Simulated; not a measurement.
# O₂ on a Al(100) slab cut from the Fm-3m phase: a line through a two-coordinate scan, part 4 of 4

Aim: follow the energy of O₂ on a Al(100) slab cut from the Fm-3m phase (12 atoms of substrate and one adsorbate in a 2 × 2 cell) along one coordinate, height of the O2 axis above the plane of Al9, with the other held at distance O13-O14 = 1.661 Å.

DFT PBE, scalar-relativistic, plane waves, PAW. Earlier steps stand in the parts before.

**7. Point (1.661 Å, 3.60 Å)**

input.yaml reads:

```yaml
crystal:
  lattice:
    - [5.7135165838, 0.0, 0.0]
    - [0.0, 5.7135165838, 0.0]
    - [0.0, 0.0, 22.1746954225]
  atoms:
    - { symbol: Al, position: [0.25, 0.25, 0.1803857922] }
    - { symbol: Al, position: [0.25, 0.75, 0.1803857922] }
    - { symbol: Al, position: [0.75, 0.25, 0.1803857922] }
    - { symbol: Al, position: [0.75, 0.75, 0.1803857922] }
    - { symbol: Al, position: [0.0, 0.0, 0.2744050915] }
    - { symbol: Al, position: [0.0, 0.5, 0.2744050915] }
    - { symbol: Al, position: [0.5, 0.0, 0.2744050915] }
    - { symbol: Al, position: [0.5, 0.5, 0.2744050915] }
    - { symbol: Al, position: [0.25, 0.25, 0.3686497274] }
    - { symbol: Al, position: [0.25, 0.75, 0.3686497274] }
    - { symbol: Al, position: [0.75, 0.25, 0.3686497274] }
    - { symbol: Al, position: [0.75, 0.75, 0.3686497274] }
    - { symbol: O, position: [0.1046429353, 0.25, 0.5309969403], spin: 1.0 }
    - { symbol: O, position: [0.3953570647, 0.25, 0.5309969403], spin: 1.0 }
basis:
  ecutwfc: 420
kpoints:
  mp_grid: { grid: [5, 5, 1] }
hamiltonian:
  xc: pbe
  pseudopotentials: { kind: paw, paw: { folder: soft_1 } }
scf:
  occupations: { method: gaussian, width: 0.1 }
output:
  forces: true
  eigenvalues: true
  populations: true
magnetization:
  spin_polarized: true
efield:
  axis: 3
  dipole_correction: true
  ramp_width: 0.04
```

Run with:

```console
dft run input.yaml --threads 2 --pin off --max-ram 6144MiB --backend cpu --events-out ev --progress --plain --runs-dir out
```

What it wrote:

```text
Warning: RAYON_NUM_THREADS=2 ignored (pool sized by the plan → 2); use --threads N
Engine: dft, aarch64-unknown-linux-gnu
Pseudopotentials: kind: paw
Pseudopotential: Al, paw, valence charge 3, recommended cutoff 420 eV (normal), <dir>
Pseudopotential: O, paw, valence charge 6, recommended cutoff 420 eV (normal), <dir>
Functional definition: PBE
  parameter kappa = 0.804
  parameter beta = 0.06672455060314922
  exchange = pbe_x(kappa = kappa, mu = beta*pi^2/3)
  correlation = pbe_c(beta = beta)
Crystal: 14 atoms, lattice volume = 723.877 Å³
Basis set: ecut = 420 eV, 14199 PW (Γ), exchange–correlation on 80×80×300 points (8 copies of the dense FFT grid, shifted against one another)
Bands: 39, of which v1, the nominal top of the filled ones, is band 24 counted from 1 (23 counted from 0)
Symmetry: 4 space group operations
k-points: 9 of 25
Non-local potential: Al, projectors of the file, l = 0: 2, l = 1: 2, l = 2: 1
Non-local potential: O, projectors of the file, l = 0: 2, l = 1: 2, l = 2: 1
PAW form: soft (Blöchl's): semilocal exchange-correlation on the pseudo side does not see the compensation charge
PAW one-centre angular grid: Al, 110 points (default); XC on 64 Gauss nodes
PAW one-centre angular grid: O, 110 points (default); XC on 64 Gauss nodes
Starting moments: Σ|m| = 2 μB on 2 of 14 sites
Initial wavefunctions: pseudopotential atomic-orbital guess
Functional: x = pbe(κ = 0.804, μ = 0.2195149727645171), c = pbe(β = 0.06672455060314922)
SCF iter   1: F=—  HF=-7576.826154 eV  |F-HF|=—  |Δ(HF+E_count)|=         —  Δρ=3.52e-2 (↑1.52e-2 ↓3.52e-2)  dr2=3.65e1  dr2_m=1.64e0  M=0.012 μB ∫|m|=0.233 μB  β_m=0.30  ethr=3.10e-3  p=-0.000 e·Å  D=-2.78e-8 V/Å  ΔV_dip=0.00 eV  dr2_dipole=1.56e1  V_vac-E_F(+/−)=6.57/6.57 eV  ⟨swp⟩=8.8  Hψ=3961  notcnv=0
efield: sawtooth ramp at fractional position 0.8357 (placed from the atoms, in the widest stretch of the axis that holds none; the zero of the levels goes with the place), width 0.0400; the density the first Hamiltonian is built on has a dipole p = -0.000 e·Å; the dipole correction subtracts the counter field D = -2.78e-8 V/Å, which shifts the + side's vacuum level by +0.00 eV against the − side's; the planar-averaged density in the ramp window peaks in size at 1.2e-7 e/Å³
preconditioner: auto → LDOS  [metal: Δε(μ)=0.080 eV  Ē_g=6.025 eV  σ=0.100 eV  W_gap=0.38  n_scr=68 (ndim 8)  ℏωp=9.2 eV  f_vac=0.507  D(μ)=5.33/eV (n_scr^D=20)]
spin=Collinear: LDOS preconditioning applied to the charge; magnetization (m = ρ↑ − ρ↓) channel mixes plain (no charge-response kernel on spin).
SCF iter   2: F=—  HF=-7591.264644 eV  |F-HF|=—  |Δ(HF+E_count)|=    1.44e1  Δρ=7.03e-2 (↑7.03e-2 ↓6.07e-2)  dr2=6.54e2  dr2_m=3.84e-1  M=1.015 μB ∫|m|=1.025 μB  β_m=0.30  ethr=3.10e-3  p=-1.002 e·Å  D=-2.51e-1 V/Å  ΔV_dip=5.56 eV  dr2_dipole=2.30e2  V_vac-E_F(+/−)=9.95/4.40 eV  ⟨swp⟩=4.6  Hψ=1668  notcnv=0  defer=115  κ⁻¹=1.0e0(r=1)
SCF iter   3: F=—  HF=-7573.913538 eV  |F-HF|=—  |Δ(HF+E_count)|=    1.74e1  Δρ=1.18e-2 (↑1.18e-2 ↓7.74e-3)  dr2=2.19e0  dr2_m=3.96e-1  M=1.509 μB ∫|m|=1.555 μB  β_m=1.00  ethr=3.10e-3  p=-0.299 e·Å  D=-7.47e-2 V/Å  ΔV_dip=1.66 eV  dr2_dipole=2.75e-1  V_vac-E_F(+/−)=7.20/5.55 eV  ⟨swp⟩=2.8  Hψ=1429  notcnv=0  defer=125  κ⁻¹=6.4e-4(r=2)
SCF iter   4: F=—  HF=-7573.839890 eV  |F-HF|=—  |Δ(HF+E_count)|=   7.36e-2  Δρ=9.34e-3 (↑3.11e-3 ↓9.34e-3)  dr2=1.82e0  dr2_m=1.73e-1  M=1.963 μB ∫|m|=2.044 μB  β_m=1.00  ethr=3.10e-3  p=-0.455 e·Å  D=-1.14e-1 V/Å  ΔV_dip=2.52 eV  dr2_dipole=3.81e-1  V_vac-E_F(+/−)=7.44/4.91 eV  ⟨swp⟩=2.6  Hψ=1209  notcnv=0  defer=130  κ⁻¹=5.0e-5(r=3)
SCF iter   5: F=—  HF=-7573.808165 eV  |F-HF|=—  |Δ(HF+E_count)|=   3.17e-2  Δρ=3.86e-3 (↑2.77e-3 ↓3.86e-3)  dr2=1.25e0  dr2_m=2.74e-3  M=1.982 μB ∫|m|=2.074 μB  β_m=1.00  ethr=3.10e-3  p=-0.484 e·Å  D=-1.21e-1 V/Å  ΔV_dip=2.68 eV  dr2_dipole=4.04e-1  V_vac-E_F(+/−)=7.37/4.68 eV  ⟨swp⟩=1.5  Hψ=623  notcnv=0  defer=130  κ⁻¹=1.1e-5(r=4)
SCF iter   6: F=—  HF=-7573.781309 eV  |F-HF|=—  |Δ(HF+E_count)|=   2.69e-2  Δρ=2.25e-3 (↑2.05e-3 ↓2.25e-3)  dr2=8.06e-1  dr2_m=2.44e-4  M=1.975 μB ∫|m|=2.053 μB  β_m=1.20  ethr=2.60e-3  p=-0.467 e·Å  D=-1.17e-1 V/Å  ΔV_dip=2.59 eV  dr2_dipole=3.16e-1  V_vac-E_F(+/−)=7.16/4.57 eV  ⟨swp⟩=1.6  Hψ=815  notcnv=0  defer=122
Mixer restart at iter 6: flushing history
spin-set hold released at iteration 6 (site moments contracting): the magnetisation degrees of freedom join the quasi-Newton model from the next iteration; the mixer history was flushed
SCF iter   7: F=—  HF=-7573.754769 eV  |F-HF|=—  |Δ(HF+E_count)|=   2.65e-2  Δρ=9.17e-3 (↑1.47e-3 ↓9.17e-3)  dr2=1.22e0  dr2_m=1.81e-1  M=1.409 μB ∫|m|=1.517 μB  β_m=0.16  ethr=1.68e-3  p=-0.395 e·Å  D=-9.88e-2 V/Å  ΔV_dip=2.19 eV  dr2_dipole=4.63e-1  V_vac-E_F(+/−)=6.84/4.65 eV  ⟨swp⟩=1.3  Hψ=623  notcnv=0  defer=120
density mixer auto → msr1: a metal under ldos (density of states about μ 0.97 of a free-electron gas's, 68 screened modes)
SCF iter   8: F=—  HF=-7573.750360 eV  |F-HF|=—  |Δ(HF+E_count)|=   4.41e-3  Δρ=1.33e-3 (↑1.33e-3 ↓8.37e-4)  dr2=2.15e-1  dr2_m=2.14e-3  M=1.885 μB ∫|m|=1.963 μB  β_m=0.03  ethr=1.68e-3  p=-0.425 e·Å  D=-1.06e-1 V/Å  ΔV_dip=2.35 eV  dr2_dipole=8.56e-2  V_vac-E_F(+/−)=6.92/4.57 eV  ⟨swp⟩=1.3  Hψ=805  notcnv=0  defer=117
SCF iter   9: F=—  HF=-7573.753793 eV  |F-HF|=—  |Δ(HF+E_count)|=   3.43e-3  Δρ=4.46e-3 (↑1.18e-3 ↓4.46e-3)  dr2=1.27e-1  dr2_m=5.01e-2  M=1.649 μB ∫|m|=1.739 μB  β_m=0.04  ethr=4.49e-4  p=-0.408 e·Å  D=-1.02e-1 V/Å  ΔV_dip=2.26 eV  dr2_dipole=4.07e-2  V_vac-E_F(+/−)=6.86/4.60 eV  ⟨swp⟩=1.2  Hψ=622  notcnv=0  defer=119
SCF iter  10: F=—  HF=-7573.762977 eV  |F-HF|=—  |Δ(HF+E_count)|=   9.18e-3  Δρ=4.15e-3 (↑1.05e-3 ↓4.15e-3)  dr2=1.17e-1  dr2_m=4.29e-2  M=1.652 μB ∫|m|=1.741 μB  β_m=0.04  ethr=2.65e-4  p=-0.410 e·Å  D=-1.02e-1 V/Å  ΔV_dip=2.27 eV  dr2_dipole=3.96e-2  V_vac-E_F(+/−)=6.87/4.59 eV  ⟨swp⟩=1.3  Hψ=578  notcnv=0  defer=119
SCF iter  11: F=—  HF=-7573.804828 eV  |F-HF|=—  |Δ(HF+E_count)|=   4.19e-2  Δρ=1.02e-2 (↑9.20e-4 ↓1.02e-2)  dr2=2.04e0  dr2_m=1.97e-1  M=1.311 μB ∫|m|=1.420 μB  β_m=0.02  ethr=2.44e-4  p=-0.397 e·Å  D=-9.92e-2 V/Å  ΔV_dip=2.20 eV  dr2_dipole=7.95e-1  V_vac-E_F(+/−)=6.83/4.63 eV  ⟨swp⟩=1.2  Hψ=576  notcnv=0  defer=119  recentre
SCF iter  12: F=—  HF=-7573.793742 eV  |F-HF|=—  |Δ(HF+E_count)|=   1.11e-2  Δρ=8.48e-3 (↑9.39e-4 ↓8.48e-3)  dr2=1.26e0  dr2_m=1.43e-1  M=1.407 μB ∫|m|=1.510 μB  β_m=0.02  ethr=2.44e-4  p=-0.399 e·Å  D=-9.97e-2 V/Å  ΔV_dip=2.21 eV  dr2_dipole=4.96e-1  V_vac-E_F(+/−)=6.83/4.62 eV  ⟨swp⟩=1.4  Hψ=853  notcnv=0  defer=118
SCF iter  13: F=—  HF=-7573.833363 eV  |F-HF|=—  |Δ(HF+E_count)|=   3.96e-2  Δρ=1.12e-2 (↑8.00e-4 ↓1.12e-2)  dr2=2.92e0  dr2_m=2.24e-1  M=1.226 μB ∫|m|=1.341 μB  β_m=0.15  ethr=2.44e-4  p=-0.394 e·Å  D=-9.84e-2 V/Å  ΔV_dip=2.18 eV  dr2_dipole=1.17e0  V_vac-E_F(+/−)=6.81/4.63 eV  ⟨swp⟩=1.3  Hψ=596  notcnv=0  defer=118  recentre
SCF iter  14: F=—  HF=-7573.841001 eV  |F-HF|=—  |Δ(HF+E_count)|=   7.64e-3  Δρ=1.19e-2 (↑8.75e-4 ↓1.19e-2)  dr2=3.46e0  dr2_m=2.53e-1  M=1.179 μB ∫|m|=1.296 μB  β_m=0.37  ethr=2.44e-4  p=-0.389 e·Å  D=-9.72e-2 V/Å  ΔV_dip=2.15 eV  dr2_dipole=1.39e0  V_vac-E_F(+/−)=6.79/4.64 eV  ⟨swp⟩=1.4  Hψ=654  notcnv=0  defer=115
SCF iter  15: F=—  HF=-7573.788421 eV  |F-HF|=—  |Δ(HF+E_count)|=   5.26e-2  Δρ=1.70e-3 (↑4.03e-4 ↓1.70e-3)  dr2=4.74e-2  dr2_m=6.91e-3  M=1.684 μB ∫|m|=1.770 μB  β_m=0.45  ethr=2.44e-4  p=-0.421 e·Å  D=-1.05e-1 V/Å  ΔV_dip=2.33 eV  dr2_dipole=2.06e-2  V_vac-E_F(+/−)=6.88/4.55 eV  ⟨swp⟩=1.1  Hψ=588  notcnv=0  defer=115
SCF iter  16: F=—  HF=-7573.788929 eV  |F-HF|=—  |Δ(HF+E_count)|=   5.08e-4  Δρ=6.39e-4 (↑1.91e-4 ↓6.39e-4)  dr2=8.71e-3  dr2_m=8.81e-4  M=1.722 μB ∫|m|=1.805 μB  β_m=0.73  ethr=9.87e-5  p=-0.428 e·Å  D=-1.07e-1 V/Å  ΔV_dip=2.37 eV  dr2_dipole=3.81e-3  V_vac-E_F(+/−)=6.90/4.52 eV  ⟨swp⟩=1.4  Hψ=890  notcnv=0  defer=114
SCF iter  17: F=—  HF=-7573.789396 eV  |F-HF|=—  |Δ(HF+E_count)|=   4.67e-4  Δρ=2.14e-4 (↑4.49e-5 ↓2.14e-4)  dr2=9.94e-4  dr2_m=6.94e-5  M=1.762 μB ∫|m|=1.842 μB  β_m=0.86  ethr=1.81e-5  p=-0.434 e·Å  D=-1.08e-1 V/Å  ΔV_dip=2.40 eV  dr2_dipole=2.99e-4  V_vac-E_F(+/−)=6.90/4.50 eV  ⟨swp⟩=1.3  Hψ=629  notcnv=0  defer=114
SCF iter  18: F=—  HF=-7573.789439 eV  |F-HF|=—  |Δ(HF+E_count)|=   4.23e-5  Δρ=1.22e-4 (↑1.68e-5 ↓1.22e-4)  dr2=4.49e-4  dr2_m=2.49e-5  M=1.761 μB ∫|m|=1.840 μB  β_m=0.93  ethr=2.07e-6  p=-0.435 e·Å  D=-1.09e-1 V/Å  ΔV_dip=2.41 eV  dr2_dipole=1.75e-4  V_vac-E_F(+/−)=6.90/4.49 eV  ⟨swp⟩=1.4  Hψ=719  notcnv=0  defer=114
SCF iter  19: F=—  HF=-7573.789435 eV  |F-HF|=—  |Δ(HF+E_count)|=   3.66e-6  Δρ=2.91e-5 (↑6.25e-6 ↓2.91e-5)  dr2=2.78e-5  dr2_m=1.41e-6  M=1.756 μB ∫|m|=1.836 μB  β_m=0.96  ethr=9.34e-7  p=-0.435 e·Å  D=-1.09e-1 V/Å  ΔV_dip=2.41 eV  dr2_dipole=1.19e-5  V_vac-E_F(+/−)=6.90/4.49 eV  ⟨swp⟩=1.0  Hψ=581  notcnv=0  defer=114
SCF iter  20: F=—  HF=-7573.789398 eV  |F-HF|=—  |Δ(HF+E_count)|=   3.72e-5  Δρ=5.06e-6 (↑2.31e-6 ↓5.06e-6)  dr2=3.39e-7  dr2_m=3.29e-8  M=1.755 μB ∫|m|=1.835 μB  β_m=0.91  ethr=5.80e-8  p=-0.435 e·Å  D=-1.09e-1 V/Å  ΔV_dip=2.41 eV  dr2_dipole=6.07e-8  V_vac-E_F(+/−)=6.90/4.49 eV  ⟨swp⟩=1.8  Hψ=706  notcnv=0  defer=114
SCF iter  21: F=—  HF=-7573.789398 eV  |F-HF|=—  |Δ(HF+E_count)|=   6.09e-7  Δρ=2.57e-6 (↑6.70e-7 ↓2.57e-6)  dr2=8.24e-8  dr2_m=8.53e-9  M=1.755 μB ∫|m|=1.835 μB  β_m=0.95  ethr=2.08e-10  p=-0.435 e·Å  D=-1.09e-1 V/Å  ΔV_dip=2.41 eV  dr2_dipole=1.05e-8  V_vac-E_F(+/−)=6.90/4.49 eV  ⟨swp⟩=16.7  Hψ=4601  notcnv=0
SCF iter  22: F=-7573.789398 eV  HF=-7573.789398 eV  |F-HF|=1.44e-8  |Δ(HF+E_count)|=   8.55e-9  Δρ=5.51e-7 (↑3.60e-7 ↓5.51e-7)  dr2=8.02e-9  dr2_m=7.26e-10  M=1.755 μB ∫|m|=1.835 μB  ethr=1.72e-10  p=-0.435 e·Å  D=-1.09e-1 V/Å  ΔV_dip=2.41 eV  dr2_dipole=1.97e-10  V_vac-E_F(+/−)=6.90/4.49 eV  ⟨swp⟩=3.9  Hψ=1790  notcnv=0
SCF 1 converged in 22 iterations: F = -7573.789398 eV  dr2 = 8.02e-9
SCF converged after 22 iterations
Magnetization: 1.7552 μB (24.8776 up, 23.1224 down)
Absolute magnetization: 1.8352 μB (∫|ρ↑−ρ↓|, with the PAW one-centre terms)
Spin contamination: 0.1496 ħ² per cell (⟨S²⟩ above its minimum at these occupations)
Per-site moments (μB) at R_I (Å): [(0.0029436885018592498, 1.1784127954087498), (0.00011311233581805903, 1.1784127954087498), (-0.0002949189144436826, 1.1784127954087498), (0.0023723459452347044, 1.1784127954087498), (0.0005529053484217402, 1.17841279540875), (0.0005529053484217979, 1.17841279540875), (0.0005529053484217205, 1.17841279540875), (0.000552905348421782, 1.17841279540875), (0.000382134483364119, 1.1784127954087498), (0.0010951935851104212, 1.1784127954087498), (0.003023666896860402, 1.1784127954087498), (0.0015910120695422914, 1.1784127954087498), (0.6757530110735007, 0.6851624997821499), (0.675753011073501, 0.6851624997821499)]
Free energy (F): -7573.789398 eV
Harris-Foulkes:  -7573.789398 eV  (|F-HF|=1.44e-8)
Internal energy: -7573.743528 eV  (E = F + TS)
E sigma→0 (E₀):  -7573.766463 eV
Entropy (-TS):   -0.045870 eV (-3.276 meV/atom)
Fermi energy:    -1.674894 eV
Dipole field:    D = -0.108631 V/Å  (p = -0.434567 e·Å, saw-weighted, corrected)
Work function:   Φ+ = 6.8980 eV   Φ− = 4.4891 eV
Levels:          The Fermi level and band energies are counted from a zero that moves with the ramp; work functions are not
--- Per-component energies (eV) ---
  E_band       = -310.596787
  E_kinetic    = 563.235029
  E_local      = -8360.767503  (includes V_loc(G=0)·N_el)
  E_nonlocal   = 226.353053
  E_hartree    = 3944.753994
  E_xc         = -575.750288
  E_vxc        = -505.940976  (∫ρ·V_xc dr)
  E_paw        = -5952.009091  (= ΣΔE_a)
  E_vpaw       = -121.060419  (= ΣTr[D̂ρ^β])
  E_aug_tail   = 0.001334  (compensation charges beyond the density's cutoff)
  E_efield     = 0.023604  (sawtooth field / dipole correction)
  E_vefield    = -1.927899  (∫n·V_field dr)
  E_ewald      = 2580.416340
  E_smearing   = -0.045870  (= −TS)
  E_closure    = 0.000000  (closes the sum)
  Σ components = -7573.789398   (vs F -7573.789398, Δ=0.00e0)
--- Forces (eV/Å), atoms counted from 1 ---
  atom   1  Al     0.00000000     0.00000000     0.03019280
  atom   2  Al     0.00000000     0.00000000     0.01359634
  atom   3  Al     0.00000000     0.00000000     0.02233251
  atom   4  Al     0.00000000     0.00000000     0.01857384
  atom   5  Al    -0.00232138    -0.00263938    -0.00534438
  atom   6  Al    -0.00232138     0.00263938    -0.00534438
  atom   7  Al     0.00232138    -0.00263938    -0.00534438
  atom   8  Al     0.00232138     0.00263938    -0.00534438
  atom   9  Al     0.00000000     0.00000000     0.13321783
  atom  10  Al     0.00000000     0.00000000     0.01556370
  atom  11  Al     0.00000000     0.00000000     0.05309122
  atom  12  Al     0.00000000     0.00000000     0.00721621
  atom  13  O      7.28078352     0.00000000    -0.13619122
  atom  14  O     -7.28078352     0.00000000    -0.13619122
  max |Σ_I F_I| component: 2.45e-5 eV/Å
--- Band table (eV; the first three rows and the last of 18) ---
  k-point 0 ↑: bands = ["-21.5072", "-17.6691", "-11.7318", "-9.6214", "-7.3436", "-7.3415", "-7.2337", "-7.2321", "-6.7805", "-6.4024", "-5.6734", "-5.5049", "-5.3236", "-5.2851", "-5.1289", "-5.1282", "-3.5739", "-3.5724", "-3.4608", "-3.3106", "-3.2237", "-2.3978", "-2.3824", "-2.3592", "-2.0158", "-1.6292", "-1.6240", "-1.6221", "-1.6081", "-0.1356", "-0.0750", "0.1950", "0.4019", "0.4114", "0.5958", "1.3693", "1.3802", "1.5252", "1.5454"]
  k-point 1 ↑: bands = ["-21.5071", "-17.6691", "-11.5515", "-9.4430", "-8.8729", "-7.1696", "-7.0570", "-6.8045", "-6.7702", "-6.2318", "-5.6766", "-5.4719", "-5.3699", "-5.1408", "-4.9626", "-4.6254", "-4.5265", "-3.5936", "-3.4631", "-3.3417", "-3.2251", "-3.1425", "-2.5903", "-2.5329", "-2.2239", "-1.4503", "-0.9804", "-0.7363", "-0.6333", "-0.1172", "0.1953", "0.2767", "0.5705", "0.7461", "0.7798", "1.1255", "1.1490", "1.7065", "2.1124"]
  k-point 2 ↑: bands = ["-21.5070", "-17.6690", "-11.0118", "-10.1167", "-8.9092", "-8.0244", "-6.7765", "-6.6498", "-6.5345", "-5.7942", "-5.7603", "-5.6764", "-5.6755", "-5.4300", "-4.7768", "-4.6143", "-4.4653", "-3.7482", "-3.6480", "-3.4654", "-3.2154", "-3.1502", "-2.6486", "-1.8732", "-1.7130", "-1.0499", "-0.9648", "-0.8739", "-0.6509", "-0.1868", "0.2013", "1.0682", "1.1786", "1.2909", "1.3631", "1.3815", "1.7605", "1.8866", "2.1775"]
  k-point 8 ↓: bands = ["-20.2563", "-16.1682", "-10.2937", "-9.4031", "-9.4029", "-8.5182", "-8.1980", "-7.3175", "-7.3169", "-6.4422", "-6.0894", "-4.9930", "-4.2444", "-4.1241", "-3.9306", "-3.9003", "-3.2323", "-2.5350", "-2.5349", "-2.2441", "-1.9977", "-1.6376", "-1.4714", "-1.1742", "-1.1695", "-0.7938", "-0.5805", "-0.4712", "-0.4697", "-0.3559", "-0.2948", "0.6635", "0.8422", "1.1444", "1.1449", "1.3612", "1.3879", "2.0886", "2.3853"]
--- Löwdin populations: 14 sites ---
  site symbol       q [e]    m [muB]
     0     Al      2.9556     0.0072
     1     Al      2.9601    -0.0001
     2     Al      2.9593    -0.0007
     3     Al      2.9585     0.0068
     4     Al      2.9491    -0.0002
     5     Al      2.9491    -0.0002
     6     Al      2.9491    -0.0002
     7     Al      2.9491    -0.0002
     8     Al      2.8846    -0.0026
     9     Al      2.9000     0.0020
    10     Al      2.9026     0.0001
    11     Al      2.9075     0.0027
    12      O      6.1011     0.8712
    13      O      6.1011     0.8712
  spilling = 0.011938 (of n_electrons = 48.000000)
```

It took 79 s on 2 threads of Arm Neoverse N1, shared host; peak memory 1 GiB.

From the log: work function 6.90 eV (top face), 4.49 eV (bottom face); dipole along +c -0.435 e·Å per cell.

**8. Results**

This closing draws on all 4 parts.

```
height of the O2 axis above the plane of Al9 (Å)  step  energy (eV)  slope (eV per Å)  magnetic moment (μB per cell)  work function of the top face (eV)  dipole moment (e·Å)
                                            1.12     –          4.5             −29.2                           0.00                                5.75                −0.25
                                            1.44     –          0.0              −3.6                           0.00                                6.19                −0.32
                                            1.76     3         0.25               3.4                           0.00                                6.63                −0.41
                                            2.08     4          1.5               3.9                           0.47                                6.90                −0.45
                                            2.60     5          3.0               1.9                           1.12                                6.96                −0.46
                                            3.00     6          3.5               0.8                           1.48                                6.98                −0.46
                                            3.60     7          3.8               0.3                           1.76                                6.90                −0.43
```

Energies count from the lowest point of the line. Rows without a step come from runs not printed here or follow by symmetry. Slopes come from the forces (and the stress, where the cell changes), not from differences of energies.

The lowest point computed on the line is at 1.44 Å. The highest point computed, at 1.12 Å, lies 4.5 eV above the lowest. This is one cut through a surface in two coordinates; the map's lowest point lies off it.
